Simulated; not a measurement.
# Ge2N (quartet): SPW92, PBE, revPBE, r2SCAN, PBE0, B3LYP, wB97M-V, B2PLYP, RPA-PBE over vertical spin and charge gaps and displaced geometries, cc-pVDZ, part 2 of 3

Gaussian basis; cc-pVDZ, all electrons in the functionals, frozen cores in the correlation of double hybrids and RPA. Earlier steps stand in the parts before.

## (14) PBE0, charge 0, quartet

The input, in.yaml:

```yaml
crystal:
  periodic: [false, false, false]
  atoms:
    - {symbol: Ge, position_ang: [0.000000, 0.000000, 2.161900]}
    - {symbol: Ge, position_ang: [0.000000, 0.000000, -0.198500]}
    - {symbol: N, position_ang: [0.000000, 0.000000, -1.963400]}
basis:
  gaussian: {orbitals: cc-pVDZ}
magnetization: {spin_polarized: true, initial_magnetization: 3}
hamiltonian: {xc: {name: PBE0}}
output: {forces: true, orbitals: {seedname: orbitals}}
```

On the command line:

```sh
> dft run in.yaml --threads 1 --pin off --events-out ev --progress --plain --max-ram 2393MiB
```

The log of the run:

```text
Functional definition: PBE0
  name "PBE0"
  cite "Adamo & Barone, J. Chem. Phys. 110, 6158 (1999) doi:10.1063/1.478522"
  cite "Perdew, Burke & Ernzerhof, Phys. Rev. Lett. 77, 3865 (1996) doi:10.1103/PhysRevLett.77.3865"
  parent pbe
  parameter a = 0.25
  parameter kappa = 0.804
  parameter beta = 0.06672455060314922
  exchange = (1 - a)*pbe_x(kappa = kappa, mu = beta*pi^2/3) + a*exact_x
  correlation = pbe_c(beta = beta)
794 factors; integrals over basis functions are off by at most 6.2e-4 eV
mean field evaluation 1: about -114489.4981 eV, gradient 4.9e1 eV
mean field evaluation 2: about -114307.6463 eV, gradient 1.2e2 eV
mean field evaluation 4: about -114500.1053 eV, gradient 2.0e1 eV
mean field evaluation 8: about -114503.7489 eV, gradient 6.7e-1 eV
mean field evaluation 16: about -114503.7731 eV, gradient 7.7e-3 eV
mean field evaluation 32: about -114489.4981 eV, gradient 4.9e1 eV
mean field evaluation 64: about -114504.2789 eV, gradient 1.1e0 eV
mean field -114504.40747220 eV, -4207.9593607285 hartree, gradient 1.4e-5 eV, S^2 3.808776; 5 other end points of the search recorded, 0 dependent functions left out
the calculation of the forces begins
reference -114504.40749399 eV, -4207.9593615292 hartree; 37, 34 occupied and 31, 34 virtual orbitals, 794 factors
Total energy: -114504.40749399 eV, -4207.9593615292 hartree
Atom 0 at     0.000000     0.000000     2.161900 Å, force     0.000000     0.000000     0.031670 eV/Å
Atom 1 at     0.000000     0.000000    -0.198500 Å, force     0.000000    -0.000000     0.306866 eV/Å
Atom 2 at     0.000000     0.000000    -1.963400 Å, force    -0.000000     0.000000    -0.338537 eV/Å
Dipole moment:     0.000000    -0.000000     0.420156 e Å
```

Run time: 15 s. Hardware: 1 thread of Arm Neoverse V2, shared host.

From the report: ⟨S²⟩ of the determinant 3.809 (pure quartet: 3.75).

Orbitals, density, ELF and potential are computed afterwards from the orbital file.

Frontier orbitals at PBE0/cc-pVDZ (alpha spin), with the share of their density that lies nearest to each atom:

```csv
orbital,energy (eV),lies on
HOMO-1,-6.37,Ge1 62 %; Ge2 28 %; N3 9 %
HOMO,-6.12,Ge1 69 %; Ge2 20 %; N3 11 %
LUMO,-1.97,Ge2 52 %; Ge1 36 %; N3 12 %
```

ELF in a plane through or near 3 of the atoms.

Values, 10 rows by 14 columns:
```
0.00 0.00 0.00 0.00 0.00 0.01 0.04 0.07 0.05 0.07 0.10 0.05 0.01 0.00
0.00 0.00 0.00 0.01 0.03 0.05 0.22 0.34 0.19 0.28 0.45 0.35 0.10 0.00
0.00 0.00 0.03 0.19 0.24 0.19 0.38 0.58 0.34 0.47 0.70 0.67 0.27 0.02
0.00 0.00 0.30 0.67 0.69 0.50 0.29 0.42 0.59 0.41 0.39 0.73 0.62 0.07
0.00 0.02 0.60 0.90 0.59 0.70 0.47 0.35 0.62 0.20 0.61 0.39 0.80 0.13
0.00 0.02 0.65 0.92 0.34 0.71 0.66 0.63 0.60 0.29 0.48 0.30 0.82 0.14
0.00 0.01 0.47 0.83 0.80 0.63 0.19 0.22 0.63 0.25 0.25 0.57 0.74 0.10
0.00 0.00 0.13 0.43 0.47 0.34 0.40 0.58 0.47 0.52 0.64 0.79 0.45 0.04
0.00 0.00 0.01 0.10 0.15 0.13 0.33 0.51 0.28 0.41 0.65 0.57 0.20 0.01
0.00 0.00 0.00 0.00 0.00 0.02 0.12 0.18 0.11 0.16 0.24 0.16 0.03 0.00
```
The map spans 9.5 Å across and 5.2 Å up, centred on the molecule. Atoms in the plane (x, y in Å): Ge1 (2.2, 0.0), Ge2 (-0.2, 0.0), N3 (-2.0, 0.0).

On the surface of density 0.002 e/bohr³ the electrostatic potential runs from -1.36 V near N3 to 1.91 V near Ge2.

The spin density lies nearest to Ge1 42 %; N3 40 %; Ge2 18 %.

## (15) PBE0, charge 0, sextet

in.yaml: that of step 14 with these lines changed.

```diff
@@ -8,3 +8,3 @@
   gaussian: {orbitals: cc-pVDZ}
-magnetization: {spin_polarized: true, initial_magnetization: 3}
+magnetization: {spin_polarized: true, initial_magnetization: 5}
 hamiltonian: {xc: {name: PBE0}}
```

Launched as before.

The log of the run:

```text
Functional definition: PBE0
  name "PBE0"
  cite "Adamo & Barone, J. Chem. Phys. 110, 6158 (1999) doi:10.1063/1.478522"
  cite "Perdew, Burke & Ernzerhof, Phys. Rev. Lett. 77, 3865 (1996) doi:10.1103/PhysRevLett.77.3865"
  parent pbe
  parameter a = 0.25
  parameter kappa = 0.804
  parameter beta = 0.06672455060314922
  exchange = (1 - a)*pbe_x(kappa = kappa, mu = beta*pi^2/3) + a*exact_x
  correlation = pbe_c(beta = beta)
794 factors; integrals over basis functions are off by at most 6.2e-4 eV
mean field evaluation 1: about -114497.2136 eV, gradient 2.5e1 eV
mean field evaluation 2: about -114451.4589 eV, gradient 7.7e1 eV
mean field evaluation 4: about -114500.3490 eV, gradient 6.5e0 eV
mean field evaluation 8: about -114500.7719 eV, gradient 3.2e-1 eV
mean field evaluation 16: about -114500.7732 eV, gradient 9.7e-4 eV
mean field evaluation 32: about -114500.9823 eV, gradient 3.1e0 eV
mean field evaluation 64: about -114501.2749 eV, gradient 1.7e-1 eV
mean field evaluation 96: about -114501.2431 eV, gradient 4.6e-1 eV
mean field -114501.29093563 eV, -4207.8448301219 hartree, gradient 4.8e-6 eV, S^2 8.773229; 11 other end points of the search recorded, 0 dependent functions left out
the calculation of the forces begins
reference -114501.29095967 eV, -4207.8448310055 hartree; 38, 33 occupied and 30, 35 virtual orbitals, 794 factors
Total energy: -114501.29095967 eV, -4207.8448310055 hartree
Atom 0 at     0.000000     0.000000     2.161900 Å, force    -0.000000    -0.000000     1.689457 eV/Å
Atom 1 at     0.000000     0.000000    -0.198500 Å, force     0.000000     0.000000     4.129006 eV/Å
Atom 2 at     0.000000     0.000000    -1.963400 Å, force    -0.000000    -0.000000    -5.818463 eV/Å
Dipole moment:     0.000000    -0.000000    -0.064111 e Å
```

Wall time 24 s (1 thread of Arm Neoverse V2, shared host).

From the report: ⟨S²⟩ of the determinant 8.773 (pure sextet: 8.75).

From charge 0, quartet: +3.117 eV.

The fields below are evaluated on a grid from the run's orbitals.

Frontier orbitals at PBE0/cc-pVDZ (alpha spin), with the share of their density that lies nearest to each atom:

```csv
orbital,energy (eV),lies on
HOMO-1,-6.25,"Ge1, Ge2 about 46 % each; N3 7 %"
HOMO,-3.68,"Ge1, Ge2 about 46 % each; N3 9 %"
LUMO,-2.09,"Ge1, Ge2 about 46 % each; N3 9 %"
```

ELF in a plane through or near 3 of the atoms.

Ten even steps from ' ' (0.00) to '@' (0.93):
```
                      ::--::..        ..::--::..        
                      --++++::        --++**++==..      
                      ::####++::    ..++##%%##**--..    
                      ::##%%##==  ..--##@@@@@@%%==::    
            ....      ::##%%%%++....==%%@@@@@@%%++::    
        ..--====--....--**####**::::++##%%@@@@@@**--    
        --**####**--::--====++**==--====++##%%@@##--    
      ..**%%@@@@%%##++--..::::==++--::..::--**####==    
      ::##@@@@%%**%%##--==**--::++--::****::--****--    
      ::##@@@@**::%%%%--##++**::**::::##++--::++**--    
      ::##@@@@**--%%%%--##--**::**::--##++==::++**--    
      ::##@@@@%%++%%##--++##--::++--::**##::--****--    
      ..++%%@@@@%%**++--::::::==++--::::::--**####==    
        --**####**--::--====++**==--====++##%%@@##--    
        ..--====--....--**##%%**::::++##%%@@@@@@**--    
            ....      ::##%%%%++....==%%@@@@@@%%++::    
                      ::##%%##==  ..--##@@@@@@%%==::    
                      ::####++::    ..++##%%##**--..    
                    ..--**++::        --++**++==..      
                      ::--::          ..::--::..        
```
The map spans 9.5 Å across and 5.2 Å up, centred on the molecule. Atoms in the plane (x, y in Å): Ge1 (2.2, 0.0), Ge2 (-0.2, 0.0), N3 (-2.0, 0.0).

On the surface of density 0.002 e/bohr³ the electrostatic potential runs from -0.78 V near N3 to 1.84 V near Ge2.

The spin density lies nearest to N3 40 %; Ge1, Ge2 about 30 % each.

## (16) PBE0, displaced geometry v1

The input, in.yaml:

```yaml
crystal:
  periodic: [false, false, false]
  atoms:
    - {symbol: Ge, position_ang: [-0.015433, -0.009008, 2.183540]}
    - {symbol: Ge, position_ang: [-0.016266, -0.025151, -0.188013]}
    - {symbol: N, position_ang: [0.031698, 0.034159, -1.995527]}
basis:
  gaussian: {orbitals: cc-pVDZ}
magnetization: {spin_polarized: true, initial_magnetization: 3}
hamiltonian: {xc: {name: PBE0}}
output: {orbitals: {seedname: orbitals}}
```

Launched as before.

The log of the run, shortened:

```text
Functional definition: PBE0
  name "PBE0"
  cite "Adamo & Barone, J. Chem. Phys. 110, 6158 (1999) doi:10.1063/1.478522"
  cite "Perdew, Burke & Ernzerhof, Phys. Rev. Lett. 77, 3865 (1996) doi:10.1103/PhysRevLett.77.3865"
  parent pbe
[...]
794 factors; integrals over basis functions are off by at most 6.0e-4 eV
[...]
mean field -114504.39755387 eV, -4207.9589962365 hartree, gradient 5.8e-6 eV, S^2 3.825496; 4 other end points of the search recorded, 0 dependent functions left out
reference -114504.39757567 eV, -4207.9589970377 hartree; 37, 34 occupied and 31, 34 virtual orbitals, 794 factors
Total energy: -114504.39757567 eV, -4207.9589970377 hartree
```

Wall time 58 s (1 thread of Arm Neoverse V2, shared host).

From the report: ⟨S²⟩ of the determinant 3.825 (pure quartet: 3.75).

From charge 0, quartet: +0.010 eV.

## (17) PBE0, displaced geometry v2

The input, in.yaml:

```yaml
crystal:
  periodic: [false, false, false]
  atoms:
    - {symbol: Ge, position_ang: [0.084376, 0.005225, 2.156898]}
    - {symbol: Ge, position_ang: [-0.080498, 0.013599, -0.191909]}
    - {symbol: N, position_ang: [-0.003878, -0.018825, -1.964989]}
basis:
  gaussian: {orbitals: cc-pVDZ}
magnetization: {spin_polarized: true, initial_magnetization: 3}
hamiltonian: {xc: {name: PBE0}}
output: {orbitals: {seedname: orbitals}}
```

The command is unchanged.

The log of the run, shortened:

```text
Functional definition: PBE0
  name "PBE0"
  cite "Adamo & Barone, J. Chem. Phys. 110, 6158 (1999) doi:10.1063/1.478522"
  cite "Perdew, Burke & Ernzerhof, Phys. Rev. Lett. 77, 3865 (1996) doi:10.1103/PhysRevLett.77.3865"
  parent pbe
[...]
794 factors; integrals over basis functions are off by at most 6.2e-4 eV
[...]
mean field -114504.40469333 eV, -4207.9592586066 hartree, gradient 3.8e-6 eV, S^2 3.813524; 3 other end points of the search recorded, 0 dependent functions left out
reference -114504.40471522 eV, -4207.9592594113 hartree; 37, 34 occupied and 31, 34 virtual orbitals, 794 factors
Total energy: -114504.40471522 eV, -4207.9592594113 hartree
```

Run time: 41 s. Hardware: 1 thread of Arm Neoverse V2, shared host.

From the report: ⟨S²⟩ of the determinant 3.814 (pure quartet: 3.75).

From charge 0, quartet: +0.003 eV.

## (18) B3LYP, charge 0, quartet

The input, in.yaml:

```yaml
crystal:
  periodic: [false, false, false]
  atoms:
    - {symbol: Ge, position_ang: [0.000000, 0.000000, 2.161900]}
    - {symbol: Ge, position_ang: [0.000000, 0.000000, -0.198500]}
    - {symbol: N, position_ang: [0.000000, 0.000000, -1.963400]}
basis:
  gaussian: {orbitals: cc-pVDZ}
magnetization: {spin_polarized: true, initial_magnetization: 3}
hamiltonian: {xc: {name: B3LYP}}
```

Same command.

The log of the run, shortened:

```text
Functional definition: B3LYP
  name "B3LYP"
  cite "Stephens, Devlin, Chabalowski & Frisch, J. Phys. Chem. 98, 11623 (1994) doi:10.1021/j100096a001"
  cite "Becke, Phys. Rev. A 38, 3098 (1988) doi:10.1103/PhysRevA.38.3098"
  cite "Lee, Yang & Parr, Phys. Rev. B 37, 785 (1988) doi:10.1103/PhysRevB.37.785"
  cite "Vosko, Wilk & Nusair, Can. J. Phys. 58, 1200 (1980) doi:10.1139/p80-159"
[...]
794 factors; integrals over basis functions are off by at most 6.2e-4 eV
[...]
mean field -114522.84496027 eV, -4208.6369259175 hartree, gradient 2.3e-5 eV, S^2 3.796378; 6 other end points of the search recorded, 0 dependent functions left out
reference -114522.84515796 eV, -4208.6369331827 hartree; 37, 34 occupied and 31, 34 virtual orbitals, 794 factors
Total energy: -114522.84515796 eV, -4208.6369331827 hartree
```

Wall time 13 s (1 thread of Arm Neoverse V2, shared host).

From the report: ⟨S²⟩ of the determinant 3.796 (pure quartet: 3.75).

## (19) B3LYP, charge 0, sextet

in.yaml: that of step 18 with these lines changed.

```diff
@@ -8,3 +8,3 @@
   gaussian: {orbitals: cc-pVDZ}
-magnetization: {spin_polarized: true, initial_magnetization: 3}
+magnetization: {spin_polarized: true, initial_magnetization: 5}
 hamiltonian: {xc: {name: B3LYP}}
```

Same command.

The log of the run, shortened:

```text
Functional definition: B3LYP
  name "B3LYP"
  cite "Stephens, Devlin, Chabalowski & Frisch, J. Phys. Chem. 98, 11623 (1994) doi:10.1021/j100096a001"
  cite "Becke, Phys. Rev. A 38, 3098 (1988) doi:10.1103/PhysRevA.38.3098"
  cite "Lee, Yang & Parr, Phys. Rev. B 37, 785 (1988) doi:10.1103/PhysRevB.37.785"
  cite "Vosko, Wilk & Nusair, Can. J. Phys. 58, 1200 (1980) doi:10.1139/p80-159"
[...]
794 factors; integrals over basis functions are off by at most 6.2e-4 eV
[...]
mean field -114519.48001676 eV, -4208.5132665246 hartree, gradient 2.1e-6 eV, S^2 8.766151; 10 other end points of the search recorded, 0 dependent functions left out
reference -114519.48021804 eV, -4208.5132739214 hartree; 38, 33 occupied and 30, 35 virtual orbitals, 794 factors
Total energy: -114519.48021804 eV, -4208.5132739214 hartree
```

It took 22 s on 1 thread of Arm Neoverse V2, shared host.

From the report: ⟨S²⟩ of the determinant 8.766 (pure sextet: 8.75).

From charge 0, quartet: +3.365 eV.

## (20) B3LYP, displaced geometry v1

The input, in.yaml:

```yaml
crystal:
  periodic: [false, false, false]
  atoms:
    - {symbol: Ge, position_ang: [-0.015433, -0.009008, 2.183540]}
    - {symbol: Ge, position_ang: [-0.016266, -0.025151, -0.188013]}
    - {symbol: N, position_ang: [0.031698, 0.034159, -1.995527]}
basis:
  gaussian: {orbitals: cc-pVDZ}
magnetization: {spin_polarized: true, initial_magnetization: 3}
hamiltonian: {xc: {name: B3LYP}}
```

Same command.

The log of the run, shortened:

```text
Functional definition: B3LYP
  name "B3LYP"
  cite "Stephens, Devlin, Chabalowski & Frisch, J. Phys. Chem. 98, 11623 (1994) doi:10.1021/j100096a001"
  cite "Becke, Phys. Rev. A 38, 3098 (1988) doi:10.1103/PhysRevA.38.3098"
  cite "Lee, Yang & Parr, Phys. Rev. B 37, 785 (1988) doi:10.1103/PhysRevB.37.785"
  cite "Vosko, Wilk & Nusair, Can. J. Phys. 58, 1200 (1980) doi:10.1139/p80-159"
[...]
794 factors; integrals over basis functions are off by at most 6.0e-4 eV
[...]
mean field -114522.85511732 eV, -4208.6372991823 hartree, gradient 7.4e-6 eV, S^2 3.808011; 4 other end points of the search recorded, 0 dependent functions left out
reference -114522.85531434 eV, -4208.6373064224 hartree; 37, 34 occupied and 31, 34 virtual orbitals, 794 factors
Total energy: -114522.85531434 eV, -4208.6373064224 hartree
```

Run time: 34 s. Hardware: 1 thread of Arm Neoverse V2, shared host.

From the report: ⟨S²⟩ of the determinant 3.808 (pure quartet: 3.75).

From charge 0, quartet: -0.010 eV.

## (21) B3LYP, displaced geometry v2

The input, in.yaml:

```yaml
crystal:
  periodic: [false, false, false]
  atoms:
    - {symbol: Ge, position_ang: [0.084376, 0.005225, 2.156898]}
    - {symbol: Ge, position_ang: [-0.080498, 0.013599, -0.191909]}
    - {symbol: N, position_ang: [-0.003878, -0.018825, -1.964989]}
basis:
  gaussian: {orbitals: cc-pVDZ}
magnetization: {spin_polarized: true, initial_magnetization: 3}
hamiltonian: {xc: {name: B3LYP}}
```

Launched as before.

The log of the run, shortened:

```text
Functional definition: B3LYP
  name "B3LYP"
  cite "Stephens, Devlin, Chabalowski & Frisch, J. Phys. Chem. 98, 11623 (1994) doi:10.1021/j100096a001"
  cite "Becke, Phys. Rev. A 38, 3098 (1988) doi:10.1103/PhysRevA.38.3098"
  cite "Lee, Yang & Parr, Phys. Rev. B 37, 785 (1988) doi:10.1103/PhysRevB.37.785"
  cite "Vosko, Wilk & Nusair, Can. J. Phys. 58, 1200 (1980) doi:10.1139/p80-159"
[...]
794 factors; integrals over basis functions are off by at most 6.2e-4 eV
[...]
mean field -114522.84451619 eV, -4208.6369095981 hartree, gradient 7.5e-6 eV, S^2 3.799609; 5 other end points of the search recorded, 0 dependent functions left out
reference -114522.84471327 eV, -4208.6369168405 hartree; 37, 34 occupied and 31, 34 virtual orbitals, 794 factors
Total energy: -114522.84471327 eV, -4208.6369168405 hartree
```

It took 33 s on 1 thread of Arm Neoverse V2, shared host.

From the report: ⟨S²⟩ of the determinant 3.800 (pure quartet: 3.75).

From charge 0, quartet: 0.000 eV.

## (22) wB97M-V, charge 0, quartet

The input, in.yaml:

```yaml
crystal:
  periodic: [false, false, false]
  atoms:
    - {symbol: Ge, position_ang: [0.000000, 0.000000, 2.161900]}
    - {symbol: Ge, position_ang: [0.000000, 0.000000, -0.198500]}
    - {symbol: N, position_ang: [0.000000, 0.000000, -1.963400]}
basis:
  gaussian: {orbitals: cc-pVDZ}
magnetization: {spin_polarized: true, initial_magnetization: 3}
hamiltonian: {xc: {name: wB97M-V}}
output: {forces: true, orbitals: {seedname: orbitals}}
```

The command is unchanged.

The log of the run:

```text
Functional definition: wB97M-V
  name "wB97M-V"
  cite "Mardirossian & Head-Gordon, J. Chem. Phys. 144, 214110 (2016) doi:10.1063/1.4952647"
  cite "Becke, J. Chem. Phys. 107, 8554 (1997) doi:10.1063/1.475007"
  cite "Vydrov & Van Voorhis, J. Chem. Phys. 133, 244103 (2010) doi:10.1063/1.3521275"
  # Of w^i u^j: cxij and so on, Table III.
  parameter omega = 0.3/bohr
  parameter cx = 0.15
  parameter cx01 = 1.007
  parameter cx10 = 0.259
  parameter css00 = 0.443
  parameter css04 = -1.437
  parameter css10 = -4.535
  parameter css20 = -3.390
  parameter css43 = 4.278
  parameter cos00 = 1.000
  parameter cos10 = 1.358
  parameter cos20 = 2.924
  parameter cos21 = -8.812
  parameter cos60 = -1.390
  parameter cos61 = 9.142
  parameter b = 6.0
  parameter c = 0.01
  gx(w, u) = 1 - cx + cx01*u + cx10*w
  gss(w, u) = css00 + css04*u^4 + css10*w + css20*w^2 + css43*w^4*u^3
  gos(w, u) = cos00 + cos10*w + (cos20 + cos21*u)*w^2 + (cos60 + cos61*u)*w^6
  exchange = spin_sum(e_x_unif_sr(omega)*gx(b97_w, b97_u_x)) + cx*exact_x_sr(omega) + exact_x_lr(omega)
  correlation = spin_sum(e_c_pw_mod_same_spin*gss(b97_w, b97_u_same))
      + integral(e_c_pw_mod_opposite_spin*gos(b97_w_opposite, b97_u_opposite)) + vv10(b, c)
794 factors; integrals over basis functions are off by at most 6.2e-4 eV
189 factors; integrals over basis functions are off by at most 5.5e-6 eV
mean field evaluation 1: about -114501.7101 eV, gradient 4.3e1 eV
mean field evaluation 2: about -114395.3293 eV, gradient 1.1e2 eV
mean field evaluation 4: about -114512.5030 eV, gradient 5.5e0 eV
mean field evaluation 8: about -114512.9247 eV, gradient 4.9e-1 eV
mean field evaluation 16: about -114512.9543 eV, gradient 2.2e-2 eV
mean field evaluation 32: about -114513.6139 eV, gradient 2.0e-1 eV
mean field evaluation 64: about -114513.2604 eV, gradient 1.3e0 eV
mean field -114513.61644198 eV, -4208.2977841258 hartree, gradient 3.0e-6 eV, S^2 3.826127; 4 other end points of the search recorded, 0 dependent functions left out
the calculation of the forces begins
reference -114513.61647223 eV, -4208.2977852374 hartree; 37, 34 occupied and 31, 34 virtual orbitals, 794 factors
Total energy: -114513.61647223 eV, -4208.2977852374 hartree
Atom 0 at     0.000000     0.000000     2.161900 Å, force     0.000000    -0.000000     0.076310 eV/Å
Atom 1 at     0.000000     0.000000    -0.198500 Å, force     0.000000     0.000000    -0.218888 eV/Å
Atom 2 at     0.000000     0.000000    -1.963400 Å, force    -0.000000    -0.000000     0.142578 eV/Å
Dipole moment:     0.000000    -0.000000     0.419336 e Å
```

Run time: 54 s. Hardware: 1 thread of Arm Neoverse V2, shared host; peak memory 0.36 GiB.

From the report: ⟨S²⟩ of the determinant 3.826 (pure quartet: 3.75).

## (23) wB97M-V, charge 0, sextet

in.yaml: that of step 22 with these lines changed.

```diff
@@ -8,3 +8,3 @@
   gaussian: {orbitals: cc-pVDZ}
-magnetization: {spin_polarized: true, initial_magnetization: 3}
+magnetization: {spin_polarized: true, initial_magnetization: 5}
 hamiltonian: {xc: {name: wB97M-V}}
```

Same command.

The log of the run:

```text
Functional definition: wB97M-V
  name "wB97M-V"
  cite "Mardirossian & Head-Gordon, J. Chem. Phys. 144, 214110 (2016) doi:10.1063/1.4952647"
  cite "Becke, J. Chem. Phys. 107, 8554 (1997) doi:10.1063/1.475007"
  cite "Vydrov & Van Voorhis, J. Chem. Phys. 133, 244103 (2010) doi:10.1063/1.3521275"
  # Of w^i u^j: cxij and so on, Table III.
  parameter omega = 0.3/bohr
  parameter cx = 0.15
  parameter cx01 = 1.007
  parameter cx10 = 0.259
  parameter css00 = 0.443
  parameter css04 = -1.437
  parameter css10 = -4.535
  parameter css20 = -3.390
  parameter css43 = 4.278
  parameter cos00 = 1.000
  parameter cos10 = 1.358
  parameter cos20 = 2.924
  parameter cos21 = -8.812
  parameter cos60 = -1.390
  parameter cos61 = 9.142
  parameter b = 6.0
  parameter c = 0.01
  gx(w, u) = 1 - cx + cx01*u + cx10*w
  gss(w, u) = css00 + css04*u^4 + css10*w + css20*w^2 + css43*w^4*u^3
  gos(w, u) = cos00 + cos10*w + (cos20 + cos21*u)*w^2 + (cos60 + cos61*u)*w^6
  exchange = spin_sum(e_x_unif_sr(omega)*gx(b97_w, b97_u_x)) + cx*exact_x_sr(omega) + exact_x_lr(omega)
  correlation = spin_sum(e_c_pw_mod_same_spin*gss(b97_w, b97_u_same))
      + integral(e_c_pw_mod_opposite_spin*gos(b97_w_opposite, b97_u_opposite)) + vv10(b, c)
794 factors; integrals over basis functions are off by at most 6.2e-4 eV
189 factors; integrals over basis functions are off by at most 5.5e-6 eV
mean field evaluation 1: about -114507.1448 eV, gradient 2.1e1 eV
mean field evaluation 2: about -114502.2265 eV, gradient 3.6e1 eV
mean field evaluation 4: about -114509.7924 eV, gradient 8.4e-1 eV
mean field evaluation 8: about -114509.8206 eV, gradient 9.8e-2 eV
mean field evaluation 16: about -114509.8213 eV, gradient 8.1e-4 eV
mean field evaluation 32: about -114509.8351 eV, gradient 3.6e-1 eV
mean field evaluation 64: about -114510.2229 eV, gradient 1.1e0 eV
mean field -114510.44706765 eV, -4208.1813117674 hartree, gradient 4.6e-7 eV, S^2 8.771851; 5 other end points of the search recorded, 0 dependent functions left out
the calculation of the forces begins
reference -114510.44709717 eV, -4208.1813128523 hartree; 38, 33 occupied and 30, 35 virtual orbitals, 794 factors
Total energy: -114510.44709717 eV, -4208.1813128523 hartree
Atom 0 at     0.000000     0.000000     2.161900 Å, force    -0.000000    -0.000000     1.699188 eV/Å
Atom 1 at     0.000000     0.000000    -0.198500 Å, force     0.000000     0.000000     3.966819 eV/Å
Atom 2 at     0.000000     0.000000    -1.963400 Å, force    -0.000000    -0.000000    -5.666007 eV/Å
Dipole moment:     0.000000    -0.000000    -0.050568 e Å
```

It took 74 s on 1 thread of Arm Neoverse V2, shared host; peak memory 0.36 GiB.

From the report: ⟨S²⟩ of the determinant 8.772 (pure sextet: 8.75).

From charge 0, quartet: +3.169 eV.

[end of part 2 of 3]
